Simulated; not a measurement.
# Ga3N3Cl: a series of runs, part 2 of 2

Runs on Ga3N3Cl, each read by itself: gap and moments.

DFT PBE, scalar-relativistic, plane waves, PAW. Earlier steps stand in the parts before.

### Step 4. Cl at a grid point over the surface, its height relaxed

input.yaml reads:

```yaml
crystal:
  lattice:
    - [3.2165072845, 0.0, 0.0]
    - [0.0, 3.2165072845, 0.0]
    - [0.0, 0.0, 21.2198072894]
  atoms:
    - { symbol: "N", position: [0.0, 0.5, 0.1885031257] }
    - { symbol: Ga, position: [0.5, 0.5, 0.2420948968] }
    - { symbol: "N", position: [0.5, 0.0, 0.295686668] }
    - { symbol: Ga, position: [0.0, 0.0, 0.3470972838] }
    - { symbol: "N", position: [0.0, 0.5, 0.402997064] }
    - { symbol: Ga, position: [0.5, 0.5, 0.4580535137] }
    - { symbol: Cl, position: [0.875, 0.75, 0.5352951121], spin: 1.0 }
basis:
  ecutwfc: 420
kpoints:
  mp_grid: { grid: [8, 8, 1] }
hamiltonian:
  xc: pbe
  pseudopotentials: { kind: paw, paw: { folder: soft_1 } }
scf:
  occupations: { method: gaussian, width: 0.05 }
output:
  forces: true
  eigenvalues: true
  populations: true
  write_density: true
  write_potential: true
  elf: true
  volumetric_format: npy
magnetization:
  spin_polarized: true
relax:
  adjacent_minimum: "off"
  f_tol: 0.025
  max_steps: 16
  constraints: [{ sites: [0, 1, 2, 3, 4, 5] }, { sites: [6], fix: xy }]
efield:
  axis: 3
  dipole_correction: true
  ramp_width: 0.04
```

Run with:

```bash
$ dft run input.yaml --threads 2 --pin off --max-ram 6144MiB --backend cpu --events-out ev --progress --plain --runs-dir out
```

The program printed:

```text
Warning: RAYON_NUM_THREADS=2 ignored (pool sized by the plan → 2); use --threads N
Engine: dft, x86_64-unknown-linux-gnu
Pseudopotentials: kind: paw
Pseudopotential: N, paw, valence charge 5, recommended cutoff 420 eV (normal), <dir>
Pseudopotential: Ga, paw, valence charge 13, recommended cutoff 420 eV (normal), <dir>
Pseudopotential: Cl, paw, valence charge 7, recommended cutoff 420 eV (normal), <dir>
Functional definition: PBE
  parameter kappa = 0.804
  parameter beta = 0.06672455060314922
  exchange = pbe_x(kappa = kappa, mu = beta*pi^2/3)
  correlation = pbe_c(beta = beta)
Crystal: 7 atoms, lattice volume = 219.538 Å³
Basis set: ecut = 420 eV, 4303 PW (Γ), exchange–correlation on 48×48×288 points (8 copies of the dense FFT grid, shifted against one another)
Bands: 38, of which v1, the nominal top of the filled ones, is band 31 counted from 1 (30 counted from 0)
Symmetry: 1 space group operations
k-points: 34 of 64 (time reversal used)
Non-local potential: N, projectors of the file, l = 0: 2, l = 1: 2, l = 2: 1
Non-local potential: Ga, projectors of the file, l = 0: 2, l = 1: 2, l = 2: 3, l = 3: 1
Non-local potential: Cl, projectors of the file, l = 0: 2, l = 1: 2, l = 2: 1
PAW form: soft (Blöchl's): semilocal exchange-correlation on the pseudo side does not see the compensation charge
PAW one-centre angular grid: N, 110 points (default); XC on 64 Gauss nodes
PAW one-centre angular grid: Ga, 590 points (default); XC on 64 Gauss nodes
PAW one-centre angular grid: Cl, 110 points (default); XC on 64 Gauss nodes
Initial density: superposition of atomic densities (neutral atoms: chi_scale 0, normalization atom)
Starting moments: Σ|m| = 1 μB on 1 of 7 sites
Initial wavefunctions: pseudopotential atomic-orbital guess
Functional: x = pbe(κ = 0.804, μ = 0.2195149727645171), c = pbe(β = 0.06672455060314922)
SCF iter   1: F=—  HF=-13585.562513 eV  |F-HF|=—  |Δ(HF+E_count)|=         —  Δρ=4.76e-2 (↑4.76e-2 ↓4.68e-2)  dr2=5.62e1  dr2_m=5.24e-2  M=0.549 μB ∫|m|=0.621 μB  β_m=0.30  ethr=3.10e-3  p=-0.000 e·Å  D=-2.83e-6 V/Å  ΔV_dip=0.00 eV  dr2_dipole=2.01e1  V_vac-E_F(+/−)=8.67/8.67 eV  ⟨swp⟩=7.9  Hψ=12340  notcnv=0  defer=9
efield: sawtooth ramp at fractional position 0.8419 (placed from the atoms, in the widest stretch of the axis that holds none; the zero of the levels goes with the place), width 0.0400; the density the first Hamiltonian is built on has a dipole p = -0.000 e·Å; the dipole correction subtracts the counter field D = -2.83e-6 V/Å, which shifts the + side's vacuum level by +0.00 eV against the − side's; the planar-averaged density in the ramp window peaks in size at 4.6e-6 e/Å³
preconditioner: auto → Resta (q_TF=auto, 2.204 Å⁻¹)  ε∞=2.8  [insulator: Δε(μ)=0.081 eV  Ē_g=14.683 eV  σ=0.050 eV  W_gap=0.64  n_scr=42 (ndim 8)  ℏωp=19.6 eV  f_vac=0.527  D(μ)=1.84/eV (n_scr^D=8)  ε∞_Penn≈2.8  vacuum switching on, ρ_ref=1.6e-2 e/Å³]
spin=Collinear: Resta preconditioning applied to the charge; magnetization (m = ρ↑ − ρ↓) channel mixes plain (no charge-response kernel on spin).
SCF iter   2: F=—  HF=-13602.192608 eV  |F-HF|=—  |Δ(HF+E_count)|=    1.66e1  Δρ=7.24e-2 (↑6.82e-2 ↓7.24e-2)  dr2=6.86e2  dr2_m=1.64e-1  M=0.324 μB ∫|m|=0.330 μB  β_m=0.30  ethr=3.10e-3  p=0.787 e·Å  D=6.48e-1 V/Å  ΔV_dip=-13.76 eV  dr2_dipole=4.46e2  V_vac-E_F(+/−)=-1.47/12.29 eV  ⟨swp⟩=10.0  Hψ=10149  notcnv=0  defer=215  κ⁻¹=1.0e0(r=1)
preconditioner: auto → LDOS  [metal: Δε(μ)=0.006 eV  Ē_g=14.622 eV  σ=0.050 eV  W_gap=0.06  n_scr=42 (ndim 8)  ℏωp=19.6 eV  f_vac=0.529  D(μ)=4.09/eV (n_scr^D=12)]
spin=Collinear: LDOS preconditioning applied to the charge; magnetization (m = ρ↑ − ρ↓) channel mixes plain (no charge-response kernel on spin).
SCF iter   3: F=—  HF=-13580.950089 eV  |F-HF|=—  |Δ(HF+E_count)|=    2.12e1  Δρ=2.63e-2 (↑2.46e-2 ↓2.63e-2)  dr2=9.29e0  dr2_m=9.32e-2  M=0.001 μB ∫|m|=0.089 μB  β_m=0.30  ethr=3.10e-3  p=0.131 e·Å  D=1.08e-1 V/Å  ΔV_dip=-2.29 eV  dr2_dipole=1.75e0  V_vac-E_F(+/−)=6.48/8.77 eV  ⟨swp⟩=6.8  Hψ=8934  notcnv=0  defer=159  κ⁻¹=8.9e-4(r=2)
[... 54 lines left out ...]
SCF converged after 8 iterations
Magnetization: 1.3067 μB (31.1534 up, 29.8466 down)
Absolute magnetization: 1.3775 μB (∫|ρ↑−ρ↓|, with the PAW one-centre terms)
Spin contamination: 0.0226 ħ² per cell (⟨S²⟩ above its minimum at these occupations)
Per-site moments (μB) at R_I (Å): [(0.8674521460027651, 0.8125014147991798), (0.007203285901946574, 0.8125014147991798), (0.05602394522997583, 0.8016302121879936), (0.0008760336213305056, 0.8016302121879936), (0.002979224649109173, 0.8199702021182754), (0.0022348009642009625, 0.8199702021182754), (-0.0009078821526467012, 0.9309810004853866)]
Free energy (F): -13579.564489 eV
Harris-Foulkes:  -13579.564489 eV  (|F-HF|=5.47e-9)
Internal energy: -13579.558787 eV  (E = F + TS)
E sigma→0 (E₀):  -13579.561638 eV
Entropy (-TS):   -0.005702 eV (-0.815 meV/atom)
Fermi energy:    0.214369 eV
Dipole field:    D = 0.132859 V/Å  (p = 0.161191 e·Å, saw-weighted, corrected)
Work function:   Φ+ = 4.8965 eV   Φ− = 7.7157 eV
Levels:          The Fermi level and band energies are counted from a zero that moves with the ramp; work functions are not
--- Per-component energies (eV) ---
  E_band       = -638.607137
  E_kinetic    = 863.767897
  E_local      = -49242.460336  (includes V_loc(G=0)·N_el)
  E_nonlocal   = -133.159018
  E_hartree    = 24839.529447
  E_xc         = -470.411702
  E_vxc        = -503.576686  (∫ρ·V_xc dr)
  E_paw        = -7027.751062  (= ΣΔE_a)
  E_vpaw       = -1302.962254  (= ΣTr[D̂ρ^β])
  E_aug_tail   = 0.002200  (compensation charges beyond the density's cutoff)
  E_efield     = 0.010708  (sawtooth field / dipole correction)
  E_vefield    = 0.722614  (∫n·V_field dr)
  E_ewald      = 17590.913078
  E_smearing   = -0.005702  (= −TS)
  E_closure    = 0.000000  (closes the sum)
  Σ components = -13579.564489   (vs F -13579.564489, Δ=0.00e0)
--- Forces (eV/Å), atoms counted from 1 ---
  atom   1  N      0.00463250     0.03431690     1.43473514
  atom   2  Ga     0.01236218    -0.01438222    -2.14814006
  atom   3  N      0.01466895    -0.05257533     0.91030866
  atom   4  Ga     0.06251441     0.08496322    -0.35673790
  atom   5  N      0.19129271    -0.22303395     0.75092496
  atom   6  Ga    -0.07764940     0.08266407    -0.59906642
  atom   7  Cl    -0.20782289     0.08804447     0.00801878
  max |Σ_I F_I| component: 4.32e-5 eV/Å
--- Band table (eV; the first three rows and the last of 68) ---
[... 4 lines left out ...]
--- Relaxed structure (4 steps of the walk, 4 accepted, 0 SCFs on fresh bases) ---
  F+E_penalty+E_count = -13579.56448949 eV   max|allowed force component| = 8.019e-3 eV/Å
  atoms:
    - { symbol: N, position: [0.0, 0.5, 0.1885031257] }
    - { symbol: Ga, position: [0.5, 0.5, 0.24209489680000001] }
    - { symbol: N, position: [0.5, 0.0, 0.295686668] }
    - { symbol: Ga, position: [0.0, 0.0, 0.34709728380000004] }
    - { symbol: N, position: [0.0, 0.5, 0.40299706400000007] }
    - { symbol: Ga, position: [0.5, 0.5, 0.4580535137000001] }
    - { symbol: Cl, position: [0.875, 0.75, 0.539571437657342] }
--- Löwdin populations: 7 sites ---
  site symbol       q [e]    m [muB]
     0      N      5.3874     1.2459
     1     Ga     12.2311    -0.0371
     2      N      5.7468     0.0754
     3     Ga     12.2277    -0.0018
     4      N      5.7117     0.0033
     5     Ga     12.4165     0.0189
     6     Cl      7.1254    -0.0011
  spilling = 0.002514 (of n_electrons = 61.000000)
```

Caution: the run may have ended on a state that is not the lowest.

Wall time 3.4 min (2 threads of Intel Xeon Platinum 8488C (Sapphire Rapids), shared host); peak memory 1.3 GiB.

Density in a lattice plane of the grid's cell (edges 3.22 and 21.22 Å, at 0.500 of the third edge), which holds N and Ga.

Values in e/Å³, 12 rows by 6 columns:
```
 0.00  0.00  0.00  0.00  0.00  0.00
 0.00  0.00  0.00  0.00  0.00  0.00
 0.00  0.00  0.00  0.00  0.00  0.00
 0.00  0.00  0.00  0.00  0.00  0.00
 0.16  0.06  0.02  0.03  0.11  0.21
 0.28  0.17  0.25  0.46  0.44  0.40
 3.17  1.57  0.50  0.47  0.50  1.63
 0.11  0.08  0.05  0.05  0.05  0.08
 0.21  0.28  2.97 29.58  2.97  0.28
 2.55  0.99  0.17  0.05  0.17  0.98
 0.00  0.00  0.00  0.00  0.00  0.00
 0.00  0.00  0.00  0.00  0.00  0.00
```
Columns run along the first of these edges and rows up along the second, over one cell in 6 and 12 even steps from the bottom left corner. Atoms in the plane (fractional): N at (0.00, 0.19), Ga at (0.50, 0.24), N at (0.00, 0.40), Ga at (0.50, 0.46).

ELF in the same plane.

Values, 12 rows by 6 columns:
```
0.00 0.00 0.00 0.00 0.00 0.00
0.00 0.00 0.00 0.00 0.00 0.00
0.00 0.00 0.00 0.00 0.00 0.00
0.01 0.00 0.00 0.00 0.00 0.01
0.71 0.38 0.02 0.15 0.62 0.77
0.49 0.23 0.18 0.21 0.35 0.56
0.41 0.81 0.38 0.21 0.37 0.83
0.15 0.09 0.03 0.03 0.03 0.08
0.39 0.27 0.11 0.05 0.11 0.27
0.84 0.88 0.50 0.07 0.49 0.88
0.09 0.05 0.01 0.00 0.01 0.05
0.00 0.00 0.00 0.00 0.00 0.00
```
Columns run along the first of these edges and rows up along the second, over one cell in 6 and 12 even steps from the bottom left corner. Atoms in the plane (fractional): N at (0.00, 0.19), Ga at (0.50, 0.24), N at (0.00, 0.40), Ga at (0.50, 0.46).

Both are smooth fields of the valence electrons: close to the nuclei they are not physical.

Spin density (up less down) in a lattice plane of the grid's cell (edges 3.22 and 21.22 Å, at 0.500 of the third edge), which holds N and Ga.

Ten even steps from ' ' (-0.01 e/Å³) to '@' (0.58 e/Å³):
```
            
            
            
            
            
            
            
            
            
            
            
            
            
            
      ..    
@@..      ..
..          
            
            
            
```
Columns run along the first of these edges and rows up along the second, over one cell in 6 and 20 even steps from the bottom left corner. Atoms in the plane (fractional): N at (0.00, 0.19), Ga at (0.50, 0.24), N at (0.00, 0.40), Ga at (0.50, 0.46).

Maxima of ELF outside the ion cores: 0.90 beside Cl, off the lines to its neighbours, 0.8 Å from Cl; 0.90 beside N, off the lines to its neighbours, 0.8 Å from N; 0.88 in the shell around Cl, 0.8 Å from Cl.

### Step 5. Results

The summary covers parts 1 to 2.

| step | level | gap on the mesh (eV) | largest spin moment (μB) | time |
| --- | --- | --- | --- | --- |
| 2 | PBE, scalar-relativistic | metal | 0.84 | 2.3 min |
| 3 | PBE, scalar-relativistic | metal | 0.85 | 3 min |
| 4 | PBE, scalar-relativistic | metal | 0.87 | 3.4 min |

A relaxation can end in another state than it starts from.

Each row holds for the state that its run reached, which need not be the ground state, so the rows aren't joined into a trend here.
